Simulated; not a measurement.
**AlGa+ (doublet): correlated methods under varied settings**

What do other methods and options give for AlGa+ (doublet) at this geometry, and how long do they take?

Method: the settings change from run to run; program: unnamed code, Gaussian basis.

15 further runs of the same task are left out: 3 for a known fault of the program, 5 that didn't finish, 7 set aside as unsound or not needed.

### 1 The geometry

The geometry is a PBE0/def2-TZVP stationary point (not a proven minimum). No spin-orbit coupling is included. The filled d shell of Ga may be among the frozen orbitals whatever the setting's name suggests; the logs give the count.

2 atoms, charge 1, spin multiplicity 2.

Atoms are counted from 1 here; the program's logs count them from 0.

No contacts short enough for the rule that draws bonds.

As a file:

```xyz
2
charge 1, multiplicity 2
Al    0.0000    0.0000    0.0000
Ga    0.0000    0.0000    3.2403
```

### 2 CISDT/cc-pVDZ

Input file in.yaml:

```yaml
crystal:
  periodic: [false, false, false]
  atoms:
    - {symbol: Al, position_ang: [0.000000, 0.000000, 0.000000]}
    - {symbol: Ga, position_ang: [0.000000, 0.000000, 3.240300]}
basis:
  gaussian: {orbitals: cc-pVDZ}
total_charge: 1
magnetization: {spin_polarized: false, initial_magnetization: 1}
correlation: {active_space: {ras: {orbitals: [2, 1, 23], electrons: 5, max_holes: 3, max_particles: 3}, fixed_orbitals: true}}
output: {forces: true}
```

Command:

```bash
> dft run in.yaml --threads 1 --pin off --events-out ev --progress --plain --max-ram 2393MiB
```

The program printed:

```text
Functional definition: HF
  name "HF"
  cite "Fock, Z. Phys. 61, 126 (1930) doi:10.1007/BF01340294"
  parent pbe
  exchange = exact_x
  correlation = 0
506 factors; integrals over basis functions are off by at most 1.0e-3 eV
mean field evaluation 1: about -58909.7709 eV, gradient 3.1e0 eV
mean field evaluation 2: about -58909.7831 eV, gradient 3.1e0 eV
mean field evaluation 4: about -58909.8544 eV, gradient 2.5e-1 eV
mean field evaluation 8: about -58909.8560 eV, gradient 1.1e-6 eV
mean field evaluation 16: about -58909.1060 eV, gradient 2.5e-3 eV
mean field evaluation 32: about -58909.4696 eV, gradient 1.5e0 eV
mean field -58909.85599958 eV, -2164.8972774501 hartree, gradient 3.1e-6 eV, S^2 0.750000; 7 other end points of the search recorded, 0 dependent functions left out
reference -58909.85599958 eV, -2164.8972774501 hartree; 22, 21 occupied and 23, 24 virtual orbitals, 506 factors
state -58912.33248019 eV, -2164.9882864339 hartree
the calculation of the forces begins
mean field evaluation 64: about -58909.8560 eV, gradient 3.1e-6 eV
Total energy: -58912.33248019 eV, -2164.9882864339 hartree
Atom 0 at     0.000000     0.000000     0.000000 Å, force    -0.000000    -0.000000    -0.001144 eV/Å
Atom 1 at     0.000000     0.000000     3.240300 Å, force     0.000000     0.000000     0.001144 eV/Å
Dipole moment:    -0.000000    -0.000000    -0.638393 e Å
```

Run time: 2.3 s. Hardware: 1 thread of Arm Neoverse V2, shared host.

From the report: 20,032 determinants.

### 3 HF/STO-3G

Input file in.yaml:

```yaml
crystal:
  periodic: [false, false, false]
  atoms:
    - {symbol: Al, position_ang: [0.000000, 0.000000, 0.000000]}
    - {symbol: Ga, position_ang: [0.000000, 0.000000, 3.240300]}
basis:
  gaussian: {orbitals: STO-3G}
total_charge: 1
magnetization: {spin_polarized: true, initial_magnetization: 1}
hamiltonian: {xc: hf}
output: {orbitals: {seedname: orbitals}}
```

The command is unchanged.

The program printed, cut to the lines that bear on the results:

```text
Functional definition: HF
  name "HF"
  cite "Fock, Z. Phys. 61, 126 (1930) doi:10.1007/BF01340294"
  parent pbe
[...]
259 factors; integrals over basis functions are off by at most 2.1e-4 eV
[...]
mean field -58228.23782485 eV, -2139.8482715461 hartree, gradient 1.2e-6 eV, S^2 1.760998; 16 other end points of the search recorded, 0 dependent functions left out
reference -58228.23782485 eV, -2139.8482715461 hartree; 22, 21 occupied and 5, 6 virtual orbitals, 259 factors
Total energy: -58228.23782485 eV, -2139.8482715461 hartree
```

Wall time 2.6 s (1 thread of Arm Neoverse V2, shared host).

From the report: ⟨S²⟩ of the determinant 1.761 (pure doublet: 0.75). The determinant is far from a pure spin state, so its energy mixes those of several spin states (harmless only where they are near-degenerate, as at dissociation).

### 4 CCSD(T) on UHF/cc-pVTZ

Input file in.yaml:

```yaml
crystal:
  periodic: [false, false, false]
  atoms:
    - {symbol: Al, position_ang: [0.000000, 0.000000, 0.000000]}
    - {symbol: Ga, position_ang: [0.000000, 0.000000, 3.240300]}
basis:
  gaussian: {orbitals: cc-pVTZ}
total_charge: 1
magnetization: {spin_polarized: true, initial_magnetization: 1}
correlation: {method: ccsd_t, electrons: outside_noble_gas}
scf: {lower_state_search: off}
output: {forces: true}
```

Same command.

The program printed, cut to the lines that bear on the results:

```text
Functional definition: HF
  name "HF"
  cite "Fock, Z. Phys. 61, 126 (1930) doi:10.1007/BF01340294"
  parent pbe
[...]
510 factors; integrals over basis functions are off by at most 7.7e-4 eV
[...]
mean field -58912.10511146 eV, -2164.9799307872 hartree, gradient 3.0e-6 eV, S^2 0.805401; 0 other end points of the search recorded, 0 dependent functions left out
19 core orbitals not correlated: weight in the atoms' cores, before any rotation towards them, 1.000 or more for the frozen orbitals, at most 0.000 for the correlated occupied ones
reference -58912.10511146 eV, -2164.9799307872 hartree; 3, 2 occupied and 55, 56 virtual orbitals, 510 factors
second order -1.79919991 eV of doubles, -0.00000000 eV of singles
cycle   1  -2.21762598 eV  change   -4.2e-1 eV  update   7.7e-2
[...]
cycle  14  -2.49736781 eV  change    2.0e-7 eV  update   2.3e-7
perturbative correction -0.06137043 eV, -0.0022553217 hartree
[...]
Total energy: -58914.66384970 eV, -2165.0739626832 hartree
Atom 0 at     0.000000     0.000000     0.000000 Å, force     0.000000    -0.000000     0.023363 eV/Å
Atom 1 at     0.000000     0.000000     3.240300 Å, force     0.000000     0.000000    -0.023363 eV/Å
Dipole moment:    -0.000000    -0.000000    -0.632299 e Å
Checks for a lower state left out: starts, cluster_reference, orbital_swaps, neighbouring_geometries, increment
```

Wall time 6 s (1 thread of Arm Neoverse V2, shared host); peak memory 0.26 GiB.

From the report: ⟨S²⟩ of the determinant 0.805 (pure doublet: 0.75); correlation -2.5587 eV; T1 0.024; largest double amplitude 0.08.

### 5 CCSD(T) on ROHF/def2-SVP

Input file in.yaml:

```yaml
crystal:
  periodic: [false, false, false]
  atoms:
    - {symbol: Al, position_ang: [0.000000, 0.000000, 0.000000]}
    - {symbol: Ga, position_ang: [0.000000, 0.000000, 3.240300]}
basis:
  gaussian: {orbitals: def2-SVP}
total_charge: 1
magnetization: {spin_polarized: false, initial_magnetization: 1}
correlation: {method: ccsd_t, electrons: valence}
output: {forces: true}
```

The command is unchanged.

The program printed, cut to the lines that bear on the results:

```text
Functional definition: HF
  name "HF"
  cite "Fock, Z. Phys. 61, 126 (1930) doi:10.1007/BF01340294"
  parent pbe
[...]
477 factors; integrals over basis functions are off by at most 6.5e-4 eV
[...]
mean field -58901.62372632 eV, -2164.5947469879 hartree, gradient 5.3e-6 eV, S^2 0.750000; 13 other end points of the search recorded, 0 dependent functions left out
[...]
determinant -58901.62372632 eV, -2164.5947469879 hartree, with singles and doubles -58907.63598470 eV, -2164.8156934079 hartree
determinant -58900.88260908 eV, -2164.5675114314 hartree, with singles and doubles -58906.90469925 eV, -2164.7888191634 hartree
determinant -58899.40829520 eV, -2164.5133313957 hartree, with singles and doubles -58905.59711369 eV, -2164.7407662804 hartree
14 core orbitals not correlated: weight in the atoms' cores, before any rotation towards them, 1.000 or more for the frozen orbitals, at most 0.000 for the correlated occupied ones
reference -58901.62372632 eV, -2164.5947469879 hartree; 8, 7 occupied and 28, 29 virtual orbitals, 477 factors
second order -5.57751155 eV of doubles, -0.07503526 eV of singles
cycle   1  -6.01183674 eV  change    4.2e-4 eV  update   5.0e-4
[...]
cycle   9  -6.01180501 eV  change   -3.2e-7 eV  update   3.4e-7
perturbative correction -0.19054585 eV, -0.0070024310 hartree
[...]
Total energy: -58907.82607719 eV, -2164.8226791782 hartree
Atom 0 at     0.000000     0.000000     0.000000 Å, force     0.000000     0.000000     0.061499 eV/Å
Atom 1 at     0.000000     0.000000     3.240300 Å, force    -0.000000    -0.000000    -0.061499 eV/Å
Dipole moment:    -0.000000    -0.000000    -0.682610 e Å
```

It took 7.5 s on 1 thread of Arm Neoverse V2, shared host.

From the report: correlation -6.2024 eV; T1 0.019; largest double amplitude 0.09.

### 6 CCSD on ROHF/aug-cc-pVDZ

Input file in.yaml:

```yaml
crystal:
  periodic: [false, false, false]
  atoms:
    - {symbol: Al, position_ang: [0.000000, 0.000000, 0.000000]}
    - {symbol: Ga, position_ang: [0.000000, 0.000000, 3.240300]}
basis:
  gaussian: {orbitals: aug-cc-pVDZ}
total_charge: 1
magnetization: {spin_polarized: false, initial_magnetization: 1}
correlation: {method: ccsd, electrons: valence}
scf: {omitted_lower_state_checks: [cluster_reference]}
output: {forces: true}
```

Same command.

The program printed, cut to the lines that bear on the results:

```text
Functional definition: HF
  name "HF"
  cite "Fock, Z. Phys. 61, 126 (1930) doi:10.1007/BF01340294"
  parent pbe
[...]
683 factors; integrals over basis functions are off by at most 7.2e-4 eV
[...]
mean field -58909.89213755 eV, -2164.8986054959 hartree, gradient 1.4e-6 eV, S^2 0.750000; 8 other end points of the search recorded, 0 dependent functions left out
14 core orbitals not correlated: weight in the atoms' cores, before any rotation towards them, 1.000 or more for the frozen orbitals, at most 0.000 for the correlated occupied ones
reference -58909.89213755 eV, -2164.8986054959 hartree; 8, 7 occupied and 41, 42 virtual orbitals, 683 factors
second order -2.16627817 eV of doubles, -0.07361412 eV of singles
cycle   1  -2.72679093 eV  change   -4.8e-1 eV  update   8.2e-2
[...]
cycle  14  -3.01811914 eV  change    3.2e-7 eV  update   2.4e-7
[...]
Total energy: -58912.91025669 eV, -2165.0095193285 hartree
Atom 0 at     0.000000     0.000000     0.000000 Å, force     0.000000     0.000000    -0.021584 eV/Å
Atom 1 at     0.000000     0.000000     3.240300 Å, force     0.000000     0.000000     0.021584 eV/Å
Dipole moment:     0.000000    -0.000000    -0.648449 e Å
Checks for a lower state left out: cluster_reference
```

Run time: 9 s. Hardware: 1 thread of Arm Neoverse V2, shared host.

From the report: correlation -3.0181 eV; T1 0.018; largest double amplitude 0.07.

### 7 CCSD(T) on UHF/def2-mTZVP

Input file in.yaml:

```yaml
crystal:
  periodic: [false, false, false]
  atoms:
    - {symbol: Al, position_ang: [0.000000, 0.000000, 0.000000]}
    - {symbol: Ga, position_ang: [0.000000, 0.000000, 3.240300]}
basis:
  gaussian: {orbitals: def2-mTZVP}
total_charge: 1
magnetization: {spin_polarized: true, initial_magnetization: 1}
correlation: {method: ccsd_t, electrons: outside_noble_gas, diis_vectors: 12}
accuracy: high
```

Launched as before.

The program printed, cut to the lines that bear on the results:

```text
Functional definition: HF
  name "HF"
  cite "Fock, Z. Phys. 61, 126 (1930) doi:10.1007/BF01340294"
  parent pbe
[...]
891 factors; integrals over basis functions are off by at most 4.0e-9 eV
[...]
mean field -58910.81391229 eV, -2164.9324800929 hartree, gradient 3.5e-8 eV, S^2 0.800545; 12 other end points of the search recorded, 0 dependent functions left out
determinant -58910.81391229 eV, -2164.9324800929 hartree, with singles and doubles -58913.09747171 eV, -2165.0163993536 hartree
determinant -58909.91373309 eV, -2164.8993991174 hartree, with singles and doubles -58912.35177517 eV, -2164.9889955112 hartree
determinant -58908.46359200 eV, -2164.8461074153 hartree, with singles and doubles -58911.04534702 eV, -2164.9409851623 hartree
19 core orbitals not correlated: weight in the atoms' cores, before any rotation towards them, 1.000 or more for the frozen orbitals, at most 0.000 for the correlated occupied ones
reference -58910.81391229 eV, -2164.9324800929 hartree; 3, 2 occupied and 36, 37 virtual orbitals, 891 factors
second order -1.54616443 eV of doubles, -0.00000000 eV of singles
cycle   1  -2.25916209 eV  change   -2.7e-2 eV  update   1.5e-2
[...]
cycle  21  -2.26747419 eV  change  -9.4e-11 eV  update  3.5e-10
perturbative correction -0.03727721 eV, -0.0013699123 hartree
Total energy: -58913.11866370 eV, -2165.0171781448 hartree
```

Wall time 6.5 s (1 thread of Arm Neoverse V2, shared host).

From the report: ⟨S²⟩ of the determinant 0.801 (pure doublet: 0.75); correlation -2.3048 eV; T1 0.025; largest double amplitude 0.09.

### 8 The runs in one table

| level | correlated | functions | energy (eV) | time |
| --- | --- | --- | --- | --- |
| CISDT/cc-pVDZ | outside noble gas | 45 | -58912.3325 | 2.3 s |
| HF/STO-3G |  | 27 | -58228.2378 | 2.6 s |
| CCSD(T) on UHF/cc-pVTZ | outside noble gas | 77 | -58914.6638 | 6 s |
| CCSD(T) on ROHF/def2-SVP | valence | 50 | -58907.8261 | 7.5 s |
| CCSD on ROHF/aug-cc-pVDZ | valence | 63 | -58912.9103 | 9 s |
| CCSD(T) on UHF/def2-mTZVP | outside noble gas | 58 | -58913.1187 | 6.5 s |

### 9 What came out

```
quantity                          value
    runs                              6
quickest           CISDT/cc-pVDZ, 2.3 s
 slowest  CCSD on ROHF/aug-cc-pVDZ, 9 s
```

What this shows: Total energies in different bases, with other cores or another treatment of relativity can't be set against each other. CCSD on ROHF/aug-cc-pVDZ took 4 times as long as CISDT/cc-pVDZ; the jobs differ in more than the method.
